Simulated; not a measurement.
# SrCo2As2 (I4/mmm): seeking the equilibrium cell

Where does the pressure of SrCo2As2 (I4/mmm) vanish?

Computed with an electronic-structure code (DFT PBE, scalar-relativistic, plane waves, PAW, unless a step's input says otherwise).

## (1) The system as given

The structure is tetragonal, space group I4/mmm (No. 139). The conventional cell has a = 3.982 Å, b = 3.982 Å, c = 11.449 Å, α = 90.00°, β = 90.00°, γ = 90.00°. Sr (site symmetry 4/mmm) has 8 As at 3.29 Å and 8 Co at 3.49 Å as nearest neighbours. Co (site symmetry -4m2) is surrounded by 4 As at 2.30 Å. As (site symmetry 4mm) has 4 Co at 2.30 Å and 4 Sr at 3.29 Å as nearest neighbours.

Coordinates:

```
Sr Co As
1.0
    -1.99076    1.99076    5.72436
     1.99076   -1.99076    5.72436
     1.99076    1.99076   -5.72436
Sr Co As
1 2 2
Direct
  0.00000 0.00000 0.00000
  0.75000 0.25000 0.50000
  0.25000 0.75000 0.50000
  0.35135 0.35135 0.00000
  0.64865 0.64865 0.00000
```

Starting moments: Co 1.50 μB.

## (2) First run, at the start cell

Contents of input.yaml:

```yaml
crystal:
  lattice:
    - [-1.9907572976, 1.9907572976, 5.7243631815]
    - [1.9907572976, -1.9907572976, 5.7243631815]
    - [1.9907572976, 1.9907572976, -5.7243631815]
  atoms:
    - { symbol: Sr, position: [0.0, 0.0, 0.0] }
    - { symbol: Co, position: [0.75, 0.25, 0.5], spin: 1.5 }
    - { symbol: Co, position: [0.25, 0.75, 0.5], spin: 1.5 }
    - { symbol: As, position: [0.35135471, 0.35135471, 0.0] }
    - { symbol: As, position: [0.64864529, 0.64864529, 0.0] }
basis:
  ecutwfc: 420
  ecutrho_ratio: 4
kpoints:
  mp_grid: { grid: [14, 14, 14] }
hamiltonian:
  xc: pbe
scf:
  occupations: { method: gaussian, width: 0.05 }
output:
  forces: true
  stress: true
  eigenvalues: true
  populations: true
magnetization:
  spin_polarized: true
relax:
  f_tol: 0.01
  max_steps: 60
  cell: { stress_tol: 0.04 }
```

On the command line:

```bash
dft run input.yaml --threads 4 --pin off --max-ram 10240MiB --backend cpu --events-out ev --progress --plain --runs-dir out
```

What it wrote:

```text
Warning: RAYON_NUM_THREADS=4 ignored (pool sized by the plan → 4); use --threads N
basis.fft_grid_basis auto: the FFT boxes are laid along the combinations [[1, 0, 1], [0, 1, 1], [0, 0, 1]] of the cell's own vectors, 3.982, 3.982 and 6.379 Å long. The dense box has 27×27×45 points. Along the cell's own vectors, as sized, it would have 45×45×45, 2.78 times as many. Of the 16 symmetry operations that the crystal satisfies within crystal.symmetry.tolerance (time reversal apart; of a slab, those that keep its plane) the dense box along the cell's own vectors carries 16, and the one as laid loses 12 of those. basis.fft_grid_basis: typed keeps the cell's own vectors: state it where this run's energies or levels are differenced outside the engine with another run's, or held beside a run that keeps those vectors.
Engine: dft, aarch64-unknown-linux-gnu
Pseudopotentials: kind: paw
Pseudopotential: Sr, paw, valence charge 10, recommended cutoff 420 eV (normal), Sr.paw
Pseudopotential: Co, paw, valence charge 17, recommended cutoff 420 eV (normal), Co.paw
Pseudopotential: As, paw, valence charge 15, recommended cutoff 420 eV (normal), As.paw
Functional definition: PBE
  parameter kappa = 0.804
  parameter beta = 0.06672455060314922
  exchange = pbe_x(kappa = kappa, mu = beta*pi^2/3)
  correlation = pbe_c(beta = beta)
Crystal: 5 atoms, lattice volume = 90.745 Å³
Basis set: ecut = 420 eV, 1807 PW (Γ), FFT grids on a1+a3, a2+a3, a3, exchange–correlation on 54×54×90 points (8 copies of the dense FFT grid, shifted against one another)
Bands: 47, of which v1, the nominal top of the filled ones, is band 37 counted from 1 (36 counted from 0)
Symmetry: 16 space group operations
Space group: I4/mmm (ITA 139), of the structure as read, at distance tolerance 4.5e-5 Å
Magnetic group: BNS 139.531 (UNI 1191), of the structure as read, at distance tolerance 4.5e-5 Å
k-points: 244 of 2744
Non-local potential: Sr, projectors of the file, l = 0: 3, l = 1: 2, l = 2: 2
Non-local potential: Co, projectors of the file, l = 0: 3, l = 1: 2, l = 2: 3, l = 3: 1
Non-local potential: As, projectors of the file, l = 0: 2, l = 1: 2, l = 2: 3, l = 3: 1
PAW form: soft (Blöchl's): semilocal exchange-correlation on the pseudo side does not see the compensation charge
PAW one-centre angular grid: Sr, 110 points (default); XC on 64 Gauss nodes
PAW one-centre angular grid: Co, 590 points (default); XC on 64 Gauss nodes
PAW one-centre angular grid: As, 590 points (default); XC on 64 Gauss nodes
Initial density: superposition of atomic densities (chi_scale 0.1, normalization cell, long waves kept (reshape's long-wave potential 0.01 eV rms))
Starting moments: Σ|m| = 3 μB on 2 of 5 sites
Initial wavefunctions: pseudopotential atomic-orbital guess
Functional: x = pbe(κ = 0.804, μ = 0.2195149727645171), c = pbe(β = 0.06672455060314922)
SCF iter   1: F=—  HF=-23511.930983 eV  |F-HF|=—  |Δ(HF+E_count)|=         —  Δρ=6.29e-2 (↑5.89e-2 ↓6.29e-2)  dr2=1.14e1  dr2_m=2.70e-2  M=2.763 μB ∫|m|=3.012 μB  β_m=0.30  ethr=3.10e-3  ⟨swp⟩=7.3  Hψ=98301  notcnv=0  defer=26
Mixer restart at iter 1: flushing history
preconditioner: auto → Kerker (q_TF=auto, 2.637 Å⁻¹)  [metal: Δε(μ)=0.002 eV  Ē_g=9.520 eV  σ=0.050 eV  W_gap=0.02  n_scr=32 (ndim 8)  ℏωp=23.4 eV  f_vac=0.000  D(μ)=6.44/eV (n_scr^D=78)]
spin=Collinear: Kerker preconditioning applied to the charge; magnetization (m = ρ↑ − ρ↓) channel mixes plain (no charge-response kernel on spin).
SCF iter   2: F=—  HF=-23508.716140 eV  |F-HF|=—  |Δ(HF+E_count)|=    3.21e0  Δρ=1.42e-2 (↑1.32e-2 ↓1.42e-2)  dr2=8.83e-1  dr2_m=2.96e-2  M=2.578 μB ∫|m|=2.834 μB  β_m=0.30  ethr=3.10e-3  ⟨swp⟩=2.9  Hψ=48791  notcnv=0  defer=1704
SCF iter   3: F=—  HF=-23509.475544 eV  |F-HF|=—  |Δ(HF+E_count)|=   7.59e-1  Δρ=1.91e-2 (↑9.96e-3 ↓1.91e-2)  dr2=4.89e-1  dr2_m=7.89e-2  M=2.363 μB ∫|m|=2.641 μB  β_m=0.64  ethr=1.19e-3  ⟨swp⟩=2.0  Hψ=29786  notcnv=0  defer=1847
SCF iter   4: F=—  HF=-23511.388430 eV  |F-HF|=—  |Δ(HF+E_count)|=    1.91e0  Δρ=3.24e-2 (↑4.95e-3 ↓3.24e-2)  dr2=1.12e0  dr2_m=1.92e-1  M=1.833 μB ∫|m|=2.108 μB  β_m=0.40  ethr=6.61e-4  ⟨swp⟩=3.0  Hψ=35993  notcnv=0  defer=1845
SCF iter   5: F=—  HF=-23511.709164 eV  |F-HF|=—  |Δ(HF+E_count)|=   3.21e-1  Δρ=1.71e-2 (↑1.71e-2 ↓5.08e-3)  dr2=1.18e-1  dr2_m=7.78e-2  M=1.608 μB ∫|m|=1.842 μB  β_m=0.80  ethr=6.61e-4  ⟨swp⟩=3.0  Hψ=38032  notcnv=0  defer=1899
SCF iter   6: F=—  HF=-23511.826200 eV  |F-HF|=—  |Δ(HF+E_count)|=         —  Δρ=1.61e-2 (↑1.61e-2 ↓6.30e-3)  dr2=2.94e-1  dr2_m=2.16e-2  M=1.190 μB ∫|m|=1.329 μB  β_m=0.80  ethr=1.59e-4  ⟨swp⟩=2.7  Hψ=42208  notcnv=0  defer=1884
Mixer restart at iter 6: flushing history
SCF iter   7: F=—  HF=-23511.881469 eV  |F-HF|=—  |Δ(HF+E_count)|=   5.53e-2  Δρ=1.54e-2 (↑1.46e-2 ↓1.54e-2)  dr2=4.21e-1  dr2_m=2.08e-4  M=1.218 μB ∫|m|=1.330 μB  β_m=0.53  ethr=1.59e-4  ⟨swp⟩=3.0  Hψ=50608  notcnv=0  defer=1757
SCF iter   8: F=—  HF=-23511.800568 eV  |F-HF|=—  |Δ(HF+E_count)|=   8.09e-2  Δρ=2.48e-3 (↑8.99e-4 ↓2.48e-3)  dr2=1.81e-3  dr2_m=1.68e-3  M=1.199 μB ∫|m|=1.317 μB  β_m=0.72  ethr=1.59e-4  ⟨swp⟩=2.9  Hψ=45914  notcnv=0  defer=1758
SCF iter   9: F=—  HF=-23511.800260 eV  |F-HF|=—  |Δ(HF+E_count)|=   3.08e-4  Δρ=1.74e-3 (↑8.52e-4 ↓1.74e-3)  dr2=3.86e-3  dr2_m=1.72e-4  M=1.193 μB ∫|m|=1.302 μB  β_m=0.76  ethr=2.44e-6  ⟨swp⟩=2.0  Hψ=46403  notcnv=0  defer=1737
SCF iter  10: F=—  HF=-23511.800387 eV  |F-HF|=—  |Δ(HF+E_count)|=   1.27e-4  Δρ=9.65e-4 (↑6.24e-4 ↓9.65e-4)  dr2=1.96e-3  dr2_m=2.49e-5  M=1.191 μB ∫|m|=1.297 μB  β_m=0.83  ethr=2.44e-6  ⟨swp⟩=2.0  Hψ=37056  notcnv=0  defer=1743
SCF iter  11: F=—  HF=-23511.800126 eV  |F-HF|=—  |Δ(HF+E_count)|=   2.61e-4  Δρ=2.91e-4 (↑2.91e-4 ↓2.31e-4)  dr2=1.31e-4  dr2_m=9.56e-7  M=1.188 μB ∫|m|=1.294 μB  β_m=0.91  ethr=2.44e-6  ⟨swp⟩=2.1  Hψ=28711  notcnv=0  defer=1749
SCF iter  12: F=—  HF=-23511.800187 eV  |F-HF|=—  |Δ(HF+E_count)|=   6.16e-5  Δρ=4.31e-5 (↑3.64e-5 ↓4.31e-5)  dr2=1.49e-5  dr2_m=5.81e-7  M=1.188 μB ∫|m|=1.294 μB  β_m=0.96  ethr=1.78e-7  ⟨swp⟩=2.0  Hψ=29767  notcnv=0  defer=1748
SCF iter  13: F=—  HF=-23511.800182 eV  |F-HF|=—  |Δ(HF+E_count)|=   5.04e-6  Δρ=2.98e-5 (↑2.98e-5 ↓1.51e-5)  dr2=2.02e-6  dr2_m=5.22e-8  M=1.188 μB ∫|m|=1.294 μB  β_m=0.98  ethr=2.02e-8  ⟨swp⟩=2.1  Hψ=28570  notcnv=0  defer=1748
SCF iter  14: F=—  HF=-23511.800182 eV  |F-HF|=—  |Δ(HF+E_count)|=   2.35e-7  Δρ=5.55e-6 (↑2.36e-6 ↓5.55e-6)  dr2=5.24e-8  dr2_m=2.59e-9  M=1.188 μB ∫|m|=1.294 μB  β_m=0.99  ethr=2.73e-9  ⟨swp⟩=2.0  Hψ=26729  notcnv=0  defer=1748
SCF iter  15: F=-23511.800182 eV  HF=-23511.800182 eV  |F-HF|=3.98e-8  |Δ(HF+E_count)|=   1.25e-8  Δρ=3.99e-6 (↑3.75e-6 ↓3.99e-6)  dr2=4.73e-8  dr2_m=1.69e-11  M=1.188 μB ∫|m|=1.294 μB  ethr=7.08e-11  ⟨swp⟩=9.5  Hψ=97792  notcnv=0
SCF 1 converged in 15 iterations: F = -23511.800182 eV  dr2 = 4.73e-8
relax step   1: F+E_penalty+E_count = -23511.80018213 eV  Δ(F+E_penalty+E_count) = +0.000e0 eV  max|allowed force component| = 5.243e-1 eV/Å  Δτ_max = 0.0000 Å  P = +2.182 GPa  Ω = 90.745 Å³  (15 SCF iters, dr2 threshold 1.00e-7 eV, accepted)
[... from here on, the SCF cycles and remarks between the steps are left out ...]
relax step   2: F+E_penalty+E_count = -23511.82107554 eV  Δ(F+E_penalty+E_count) = -2.089e-2 eV  max|allowed force component| = 1.674e-1 eV/Å  Δτ_max = 0.0261 Å  P = +0.946 GPa  Ω = 91.043 Å³  energy of the carried Pulay correction = -9.203e-5 eV  (8 SCF iters, dr2 threshold 5.00e-7 eV, accepted)
relax step   3: F+E_penalty+E_count = -23511.82461791 eV  Δ(F+E_penalty+E_count) = -3.542e-3 eV  max|allowed force component| = 8.872e-3 eV/Å  Δτ_max = 0.0063 Å  P = -0.141 GPa  Ω = 91.903 Å³  energy of the carried Pulay correction = -3.563e-4 eV  (8 SCF iters, dr2 threshold 5.00e-7 eV, accepted)
relax step   4: F+E_penalty+E_count = -23511.82491218 eV  Δ(F+E_penalty+E_count) = -2.943e-4 eV  max|allowed force component| = 1.089e-2 eV/Å  Δτ_max = 0.0033 Å  P = -0.047 GPa  Ω = 91.727 Å³  energy of the carried Pulay correction = -3.025e-4 eV  (8 SCF iters, dr2 threshold 1.08e-7 eV, accepted)
relax step   5: F+E_penalty+E_count = -23511.82504827 eV  Δ(F+E_penalty+E_count) = -1.361e-4 eV  max|allowed force component| = 8.395e-3 eV/Å  Δτ_max = 0.0002 Å  P = -0.003 GPa  Ω = 91.704 Å³  energy of the carried Pulay correction = -2.954e-4 eV  (8 SCF iters, dr2 threshold 2.25e-8 eV, accepted)
relax step   6: F+E_penalty+E_count = -23511.82507299 eV  Δ(F+E_penalty+E_count) = -2.472e-5 eV  max|allowed force component| = 8.291e-4 eV/Å  Δτ_max = 0.0007 Å  P = +0.005 GPa  Ω = 91.738 Å³  energy of the carried Pulay correction = -3.060e-4 eV  (12 SCF iters, accepted)
relax step   7: F+E_penalty+E_count = -23511.82543622 eV  Δ(F+E_penalty+E_count) = -3.632e-4 eV  max|allowed force component| = 9.424e-4 eV/Å  Δτ_max = 0.0000 Å  P = +0.010 GPa  Ω = 91.738 Å³  stress off target by 2.01e-2 GPa  SCF on the basis re-selected at this cell (its energy is not comparable with the rows above)  (11 SCF iters)
basis re-selected at this cell: Δ(F+E_penalty+E_count) = -3.632e-4 eV, ΔP = +0.006 GPa vs the last step (what re-selecting the basis moved, of the pressure what is left beyond the Pulay correction that the steps carried, after the strain that the cell walked since its last selection, with what the two solves' SCF thresholds leave and, on support functions, any second-order correction that the steps lacked; it is no measure of the basis error at this ecutwfc). This SCF's stress stands 2.01e-2 GPa from its target on what of the cell is left free (relax.cell.stress_tol is 4.00e-2 GPa) and its largest allowed force component is 9.42e-4 eV/Å (relax.f_tol is 1.00e-2 eV/Å): within both
SCF converged after 11 iterations
Magnetization: 1.0441 μB (37.5221 up, 36.4779 down)
Absolute magnetization: 1.1646 μB (∫|ρ↑−ρ↓|, with the PAW one-centre terms)
Spin contamination: 0.0276 ħ² per cell (⟨S²⟩ above its minimum at these occupations)
Per-site moments (μB) at R_I (Å): [(0.011102873442528591, 1.3527892199867877), (0.5150209990120029, 0.9603238107536548), (0.5150209990120026, 0.9603238107536548), (-0.0006395465119429024, 0.9603238107536551), (-0.0006395465119428323, 0.9603238107536548)]
Free energy (F): -23511.825436 eV
Harris-Foulkes:  -23511.825436 eV  (|F-HF|=7.28e-12)
Internal energy: -23511.820711 eV  (E = F + TS)
E sigma→0 (E₀):  -23511.823074 eV
Entropy (-TS):   -0.004725 eV (-0.945 meV/atom)
Fermi energy:    12.830448 eV
--- Per-component energies (eV) ---
  E_band       = -1126.763834
  E_kinetic    = 1364.417483
  E_local      = -13030.993764  (includes V_loc(G=0)·N_el)
  E_nonlocal   = -219.896516
  E_hartree    = 6030.668453
  E_xc         = -650.952315
  E_vxc        = -732.783378  (∫ρ·V_xc dr)
  E_paw        = -9403.862000  (= ΣΔE_a)
  E_vpaw       = -568.844456  (= ΣTr[D̂ρ^β])
  E_aug_tail   = 0.000224  (compensation charges beyond the density's cutoff)
  E_ewald      = -7601.202277
  E_smearing   = -0.004725  (= −TS)
  E_closure    = 0.000000  (closes the sum)
  Σ components = -23511.825436   (vs F -23511.825436, Δ=0.00e0)
--- Forces (eV/Å), atoms counted from 1 ---
  atom   1  Sr     0.00000000    -0.00000000    -0.00000000
  atom   2  Co    -0.00000000     0.00000000     0.00000000
  atom   3  Co     0.00000000     0.00000000     0.00000000
  atom   4  As     0.00000000    -0.00000000    -0.00094235
  atom   5  As     0.00000000    -0.00000000     0.00094235
  max |Σ_I F_I| component: 6.51e-19 eV/Å
--- Stress (GPa, compression-positive) ---
        0.005072      -0.000000       0.000000
       -0.000000       0.005072       0.000000
        0.000000       0.000000       0.020092
  P = ⅓ Tr σ = 0.0101 GPa (0.101 kbar)
--- Band table (eV; the first three rows and the last of 488) ---
  k-point 0 ↑: bands = ["-82.2240", "-82.2164", "-45.6568", "-45.6568", "-45.6125", "-45.6125", "-45.3400", "-45.3307", "-22.8230", "-22.8230", "-22.8228", "-22.8228", "-22.8175", "-22.8134", "-22.8080", "-22.8061", "-22.7943", "-22.7922", "-22.6961", "-4.7512", "-4.6936", "-4.6936", "0.0223", "2.0368", "7.1688", "9.0554", "9.1808", "9.1808", "9.7567", "9.7715", "9.7715", "11.3680", "11.4806", "11.8246", "12.0379", "12.0379", "12.0983", "13.5701", "14.7223", "14.7223", "15.3913", "16.0585", "16.8495", "17.0635", "17.6846", "17.7795", "18.4040"]
[... 3 lines left out ...]
--- Relaxed structure (6 steps of the walk, 6 accepted, 1 SCFs on fresh bases) ---
  F+E_penalty+E_count = -23511.82543622 eV   max|allowed force component| = 9.424e-4 eV/Å   (the final SCF, on the basis selected at the relaxed cell)
  cell:  # Å, volume = 91.7384 Å³
    - [-1.9864744953611386, 1.9864744953611386, 5.811993325827163]
    - [1.9864744953611386, -1.9864744953611386, 5.811993325827163]
    - [1.9864744953611386, 1.9864744953611386, -5.811993325827163]
  atoms:
    - { symbol: Sr, position: [-2.291756457639183e-19, -2.2917564576391835e-19, -5.307670419397575e-35] }
    - { symbol: Co, position: [0.75, 0.25, 0.5] }
    - { symbol: Co, position: [0.25, 0.75, 0.5] }
    - { symbol: As, position: [0.35443835546348285, 0.35443835546348285, -1.6892420545862207e-34] }
    - { symbol: As, position: [0.6455616445365173, 0.6455616445365173, -1.3234455699353828e-34] }
--- Löwdin populations: 5 sites ---
  site symbol       q [e]    m [muB]
     0     Sr      8.4153     0.0037
     1     Co     16.6324     0.5091
     2     Co     16.6324     0.5091
     3     As     15.7323     0.0228
     4     As     15.7323     0.0228
  spilling = 0.011556 (of n_electrons = 74.000000)
```

Wall time 5.3 min (4 threads of Arm Neoverse V1, shared host); peak memory 1.5 GiB.

How the relaxation went:

| step | energy from step 1 (meV/atom) | largest force component (eV/Å) | pressure (GPa) | volume (Å³/atom) |
| --- | --- | --- | --- | --- |
| 1 | 0.0 | 0.524 | 2.18 | 18.149 |
| 2 | -4.2 | 0.167 | 0.95 | 18.209 |
| 3 | -4.9 | 0.009 | -0.14 | 18.381 |
| 4 | -4.9 | 0.011 | -0.05 | 18.345 |
| 5 | -5.0 | 0.008 | 0.00 | 18.341 |
| 6 | -5.0 | 0.001 | 0.00 | 18.348 |
| 7 | -5.1 | 0.001 | 0.01 | 18.348 |

Step 1 is the start. Step 7 repeats the geometry before it on a plane-wave basis chosen anew for the final cell, which shifts the energy by -0.1 meV/atom.

This gives: volume 18.348 Å³/atom, pressure 0.01 GPa, a metal on this mesh, moments in the atoms' spheres Co 0.52 μB.

## (3) Results

```
              quantity                                                                       value
                volume                                                              18.348 Å³/atom
              pressure                                                                    0.01 GPa
     conventional cell  a = 3.973 Å, b = 3.973 Å, c = 11.624 Å, α = 90.00°, β = 90.00°, γ = 90.00°
       gap on the mesh                                                                none (metal)
moments in the spheres                                                                  Co 0.52 μB
```

What this shows: The volume went from 18.15 to 18.35 Å³/atom (+1.1 %), where 0.01 GPa is left. Only the order of the starting moments is followed; others weren't tried in this session.
